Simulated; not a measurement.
# B₂FGeH₃O: a spread of methods and bases

Aim: run B₂FGeH₃O under a spread of inputs, and see what each costs and gives.

Method: the settings change from run to run; program: unnamed code, Gaussian basis.

### Step 1. The relaxed structure

The geometry comes from an earlier relaxation with PBE0-D4 in a triple-zeta def2 set; it is a stationary point, not always the lowest conformer.

SMILES `FB1[BH][GeH2][O]1`, 8 atoms, charge 0, spin multiplicity 1.

Atoms are counted from 1 here; the program's logs count them from 0.

Bond lengths: F1–B2 1.326 Å, B2–B3 1.739 Å, B2–O5 1.353 Å, B3–Ge4 2.067 Å, B3–H6 1.187 Å, Ge4–O5 1.871 Å, Ge4–H7 1.538 Å, Ge4–H8 1.538 Å. Angles: F1–B2–B3 132.8°, F1–B2–O5 121.7°, B3–B2–O5 105.5°, B2–B3–Ge4 79.5°, B2–B3–H6 142.1°, Ge4–B3–H6 138.4°, B3–Ge4–O5 77.6°, B3–Ge4–H7 123.0°, B3–Ge4–H8 123.0°, O5–Ge4–H7 107.0°, O5–Ge4–H8 107.0°, H7–Ge4–H8 110.0°, B2–O5–Ge4 97.4°.

### Step 2. B3LYP5/aug-cc-pVDZ

Options: density fitting with def2-universal-jkfit, the search for lower states set to off.

Contents of in.yaml:

```yaml
crystal:
  periodic: [false, false, false]
  atoms:
    - {symbol: F, position_ang: [2.228561, 0.429094, 1.366219]}
    - {symbol: B, position_ang: [1.131095, 0.198557, 0.659120]}
    - {symbol: B, position_ang: [-0.546297, 0.571052, 0.924976]}
    - {symbol: Ge, position_ang: [-0.659165, -0.395507, -0.898339]}
    - {symbol: O, position_ang: [1.174427, -0.446938, -0.528808]}
    - {symbol: H, position_ang: [-1.279465, 1.089672, 1.701760]}
    - {symbol: H, position_ang: [-0.828178, 0.349690, -2.233332]}
    - {symbol: H, position_ang: [-1.128878, -1.852619, -1.047297]}
basis:
  gaussian: {orbitals: aug-cc-pVDZ, fitting: {mean_field: def2-universal-jkfit}}
hamiltonian: {xc: {name: B3LYP5}}
scf: {lower_state_search: off}
output: {forces: true}
```

Run with:

```bash
> dft run in.yaml --threads 4 --pin off --events-out ev --progress --plain --max-ram 10444MiB
```

The log of the run, cut to the lines that bear on the results:

```text
Functional definition: B3LYP5
  name "B3LYP5"
  cite "Stephens, Devlin, Chabalowski & Frisch, J. Phys. Chem. 98, 11623 (1994) doi:10.1021/j100096a001"
  cite "Becke, Phys. Rev. A 38, 3098 (1988) doi:10.1103/PhysRevA.38.3098"
  cite "Lee, Yang & Parr, Phys. Rev. B 37, 785 (1988) doi:10.1103/PhysRevB.37.785"
  cite "Vosko, Wilk & Nusair, Can. J. Phys. 58, 1200 (1980) doi:10.1139/p80-159"
[...]
624 factors; integrals over basis functions are off by at most 3.5e-1 eV
[...]
mean field -62679.69193032 eV, -2303.4361926182 hartree, gradient 4.7e-6 eV, S^2 0.000000; 0 other end points of the search recorded, 0 dependent functions left out
[...]
reference -62679.69226004 eV, -2303.4362047351 hartree; 31, 31 occupied and 124, 124 virtual orbitals, 624 factors
Total energy: -62679.69226004 eV, -2303.4362047351 hartree
Atom 0 at     2.228561     0.429094     1.366219 Å, force     0.780325     0.171247     0.516157 eV/Å
Atom 1 at     1.131095     0.198557     0.659120 Å, force    -0.639213     0.024351    -0.117175 eV/Å
Atom 2 at    -0.546297     0.571052     0.924976 Å, force     0.110686     0.027533     0.079763 eV/Å
Atom 3 at    -0.659165    -0.395507    -0.898339 Å, force    -0.705649    -0.043144    -0.260115 eV/Å
Atom 4 at     1.174427    -0.446938    -0.528808 Å, force     0.581148    -0.165590    -0.160215 eV/Å
Atom 5 at    -1.279465     1.089672     1.701760 Å, force    -0.087432     0.055796     0.081220 eV/Å
Atom 6 at    -0.828178     0.349690    -2.233332 Å, force    -0.008588     0.047177    -0.114031 eV/Å
Atom 7 at    -1.128878    -1.852619    -1.047297 Å, force    -0.031275    -0.117370    -0.025606 eV/Å
Dipole moment:    -0.618496     0.042880    -0.077330 e Å
Checks for a lower state left out: stability, starts, cluster_reference, orbital_swaps, neighbouring_geometries, increment
```

Run time: 1.1 s. Hardware: 4 threads of Arm Neoverse V2, shared host.

Largest force 0.951 eV/Å, dipole 3.00 D.

### Step 3. r2SCAN50/def2-mTZVPP

Options: D4 dispersion.

in.yaml: that of step 2 with these lines changed.

```diff
@@ -12,5 +12,3 @@
 basis:
-  gaussian: {orbitals: aug-cc-pVDZ, fitting: {mean_field: def2-universal-jkfit}}
-hamiltonian: {xc: {name: B3LYP5}}
-scf: {lower_state_search: off}
-output: {forces: true}
+  gaussian: {orbitals: def2-mTZVPP}
+hamiltonian: {xc: {name: r2SCAN50}, dispersion: d4}
```

The command is unchanged.

The log of the run, cut to the lines that bear on the results:

```text
Functional definition: r2SCAN50
  name "r2SCAN50"
  cite "Bursch, Neugebauer, Ehlert & Grimme, J. Chem. Phys. 156, 134105 (2022) doi:10.1063/5.0086040"
  cite "Furness, Kaplan, Ning, Perdew & Sun, J. Phys. Chem. Lett. 11, 8208 (2020) doi:10.1021/acs.jpclett.0c02405"
  cite "Furness, Kaplan, Ning, Perdew & Sun, J. Phys. Chem. Lett. 11, 9248 (2020) doi:10.1021/acs.jpclett.0c03077"
  parent r2scan
[...]
1407 factors; their error is unknown
[...]
mean field -62681.64704316 eV, -2303.5080416897 hartree, gradient 3.1e-5 eV, S^2 0.000000; 0 other end points of the search recorded, 0 dependent functions left out
reference -62681.64705091 eV, -2303.5080419747 hartree; 31, 31 occupied and 106, 106 virtual orbitals, 1407 factors
Total energy: -62681.69725168 eV, -2303.5098868190 hartree
```

Run time: 2.3 s. Hardware: 4 threads of Arm Neoverse V2, shared host.

### Step 4. B2GP-PLYP/def2-TZVP

Options: a grid of angular degree 23.

in.yaml: that of step 3 with these lines changed.

```diff
@@ -12,3 +12,4 @@
 basis:
-  gaussian: {orbitals: def2-mTZVPP}
-hamiltonian: {xc: {name: r2SCAN50}, dispersion: d4}
+  gaussian: {orbitals: def2-TZVP, final_grid: {core_spheres: 8, valence_spheres: 7, degree: 23}}
+hamiltonian: {xc: {name: B2GP-PLYP}}
+output: {forces: true}
```

The command is unchanged.

The log of the run, cut to the lines that bear on the results:

```text
Functional definition: B2GP-PLYP
  name "B2GP-PLYP"
  cite "Karton, Tarnopolsky, Lamère, Schatz & Martin, J. Phys. Chem. A 112, 12868 (2008) doi:10.1021/jp801805p"
  cite "Becke, Phys. Rev. A 38, 3098 (1988) doi:10.1103/PhysRevA.38.3098"
  cite "Lee, Yang & Parr, Phys. Rev. B 37, 785 (1988) doi:10.1103/PhysRevB.37.785"
[...]
1282 factors; integrals over basis functions are off by at most 9.5e-4 eV
[...]
mean field -62658.39660031 eV, -2302.6536036747 hartree, gradient 6.3e-6 eV, S^2 0.000000; 0 other end points of the search recorded, 0 dependent functions left out
13 core orbitals not correlated: weight in the atoms' cores, before any rotation towards them, 1.000 or more for the frozen orbitals, at most 0.000 for the correlated occupied ones
reference -62658.39671327 eV, -2302.6536078259 hartree; 18, 18 occupied and 159, 159 virtual orbitals, 1282 factors
second order -28.39450415 eV of doubles, -0.00000000 eV of singles
[...]
Total energy: -62668.61873476 eV, -2303.0292601871 hartree
Atom 0 at     2.228561     0.429094     1.366219 Å, force     0.079076     0.022553     0.061749 eV/Å
Atom 1 at     1.131095     0.198557     0.659120 Å, force    -0.016089     0.067112     0.120641 eV/Å
Atom 2 at    -0.546297     0.571052     0.924976 Å, force    -0.091813     0.063121     0.094440 eV/Å
Atom 3 at    -0.659165    -0.395507    -0.898339 Å, force    -0.111876    -0.091271    -0.198930 eV/Å
Atom 4 at     1.174427    -0.446938    -0.528808 Å, force    -0.010414    -0.052043    -0.099341 eV/Å
Atom 5 at    -1.279465     1.089672     1.701760 Å, force     0.112443    -0.069530    -0.100728 eV/Å
Atom 6 at    -0.828178     0.349690    -2.233332 Å, force     0.007407    -0.058178     0.108686 eV/Å
Atom 7 at    -1.128878    -1.852619    -1.047297 Å, force     0.031267     0.118236     0.013483 eV/Å
Dipole moment:    -0.630684     0.043062    -0.080089 e Å
```

Wall time 6.5 s (4 threads of Arm Neoverse V2, shared host); peak memory 0.63 GiB.

Largest force 0.246 eV/Å, dipole 3.06 D.

### Step 5. B3LYP/aug-cc-pVDZ

This run has D4 dispersion.

in.yaml: that of step 4 with these lines changed.

```diff
@@ -12,4 +12,4 @@
 basis:
-  gaussian: {orbitals: def2-TZVP, final_grid: {core_spheres: 8, valence_spheres: 7, degree: 23}}
-hamiltonian: {xc: {name: B2GP-PLYP}}
+  gaussian: {orbitals: aug-cc-pVDZ}
+hamiltonian: {xc: {name: B3LYP}, dispersion: d4}
 output: {forces: true}
```

Launched as before.

The log of the run, cut to the lines that bear on the results:

```text
Functional definition: B3LYP
  name "B3LYP"
  cite "Stephens, Devlin, Chabalowski & Frisch, J. Phys. Chem. 98, 11623 (1994) doi:10.1021/j100096a001"
  cite "Becke, Phys. Rev. A 38, 3098 (1988) doi:10.1103/PhysRevA.38.3098"
  cite "Lee, Yang & Parr, Phys. Rev. B 37, 785 (1988) doi:10.1103/PhysRevB.37.785"
  cite "Vosko, Wilk & Nusair, Can. J. Phys. 58, 1200 (1980) doi:10.1139/p80-159"
[...]
1547 factors; integrals over basis functions are off by at most 4.5e-4 eV
[...]
mean field -62686.19341704 eV, -2303.6751178482 hartree, gradient 1.9e-5 eV, S^2 0.000000; 0 other end points of the search recorded, 0 dependent functions left out
[...]
reference -62686.19375404 eV, -2303.6751302328 hartree; 31, 31 occupied and 124, 124 virtual orbitals, 1547 factors
Total energy: -62686.45881261 eV, -2303.6848709557 hartree
Atom 0 at     2.228561     0.429094     1.366219 Å, force     0.753315     0.165750     0.499087 eV/Å
Atom 1 at     1.131095     0.198557     0.659120 Å, force    -0.645742     0.020510    -0.125962 eV/Å
Atom 2 at    -0.546297     0.571052     0.924976 Å, force     0.120078     0.020271     0.068662 eV/Å
Atom 3 at    -0.659165    -0.395507    -0.898339 Å, force    -0.686487    -0.038465    -0.246564 eV/Å
Atom 4 at     1.174427    -0.446938    -0.528808 Å, force     0.562969    -0.155844    -0.146723 eV/Å
Atom 5 at    -1.279465     1.089672     1.701760 Å, force    -0.076315     0.047559     0.068749 eV/Å
Atom 6 at    -0.828178     0.349690    -2.233332 Å, force    -0.004117     0.041019    -0.096716 eV/Å
Atom 7 at    -1.128878    -1.852619    -1.047297 Å, force    -0.023701    -0.100800    -0.020531 eV/Å
Dipole moment:    -0.619127     0.042873    -0.077504 e Å
```

Wall time 3.1 s (4 threads of Arm Neoverse V2, shared host).

Largest force 0.919 eV/Å, dipole 3.00 D.

### Step 6. wB97X/6-31G

This run has atoms shaken by 0.15 Å.

Contents of in.yaml:

```yaml
crystal:
  periodic: [false, false, false]
  atoms:
    - {symbol: F, position_ang: [2.133859, 0.477563, 1.381088]}
    - {symbol: B, position_ang: [1.058381, 0.078189, 0.775500]}
    - {symbol: B, position_ang: [-0.426306, 0.590759, 1.069951]}
    - {symbol: Ge, position_ang: [-0.536232, -0.205258, -0.901313]}
    - {symbol: O, position_ang: [1.086199, -0.331339, -0.615602]}
    - {symbol: H, position_ang: [-1.182669, 1.271806, 1.764974]}
    - {symbol: H, position_ang: [-0.573299, 0.290295, -2.234350]}
    - {symbol: H, position_ang: [-0.994688, -1.852251, -0.858307]}
basis:
  gaussian: {orbitals: 6-31G}
hamiltonian: {xc: {name: wB97X}}
output: {forces: true}
```

Same command.

The log of the run, cut to the lines that bear on the results:

```text
Functional definition: wB97X
  name "wB97X"
  cite "Chai & Head-Gordon, J. Chem. Phys. 128, 084106 (2008) doi:10.1063/1.2834918"
  cite "Becke, J. Chem. Phys. 107, 8554 (1997) doi:10.1063/1.475007"
[...]
  # The coefficients of nought are those of the uniform gas.
[...]
      + exact_x_lr(omega)
[...]
      + integral(e_c_pw_opposite_spin*poly(b97_u_opposite, 1, cos1, cos2, cos3, cos4))
751 factors; integrals over basis functions are off by at most 5.4e-4 eV
251 factors; integrals over basis functions are off by at most 3.8e-6 eV
[...]
mean field -62671.33880806 eV, -2303.1292210371 hartree, gradient 3.6e-5 eV, S^2 0.000000; 0 other end points of the search recorded, 0 dependent functions left out
[...]
reference -62671.33877823 eV, -2303.1292199409 hartree; 31, 31 occupied and 40, 40 virtual orbitals, 751 factors
Total energy: -62671.33877823 eV, -2303.1292199409 hartree
Atom 0 at     2.133859     0.477563     1.381088 Å, force     2.896808     0.281397     1.523291 eV/Å
Atom 1 at     1.058381     0.078189     0.775500 Å, force     1.306918    -0.725707    -3.092964 eV/Å
Atom 2 at    -0.426306     0.590759     1.069951 Å, force    -4.071064     1.045634    -0.106103 eV/Å
Atom 3 at    -0.536232    -0.205258    -0.901313 Å, force    -7.430383    -2.656354     0.167345 eV/Å
Atom 4 at     1.086199    -0.331339    -0.615602 Å, force     7.115684    -0.029593     4.129524 eV/Å
Atom 5 at    -1.182669     1.271806     1.764974 Å, force     0.915247    -0.694816    -0.310571 eV/Å
Atom 6 at    -0.573299     0.290295    -2.234350 Å, force    -0.702028     1.020517    -2.130259 eV/Å
Atom 7 at    -0.994688    -1.852251    -0.858307 Å, force    -0.031182     1.758921    -0.180264 eV/Å
Dipole moment:    -0.567088     0.184867     0.132999 e Å
```

Wall time 2.5 s (4 threads of Arm Neoverse V2, shared host).

Largest force 8.227 eV/Å, dipole 2.94 D.

(Part 1 of 2 ends here.)
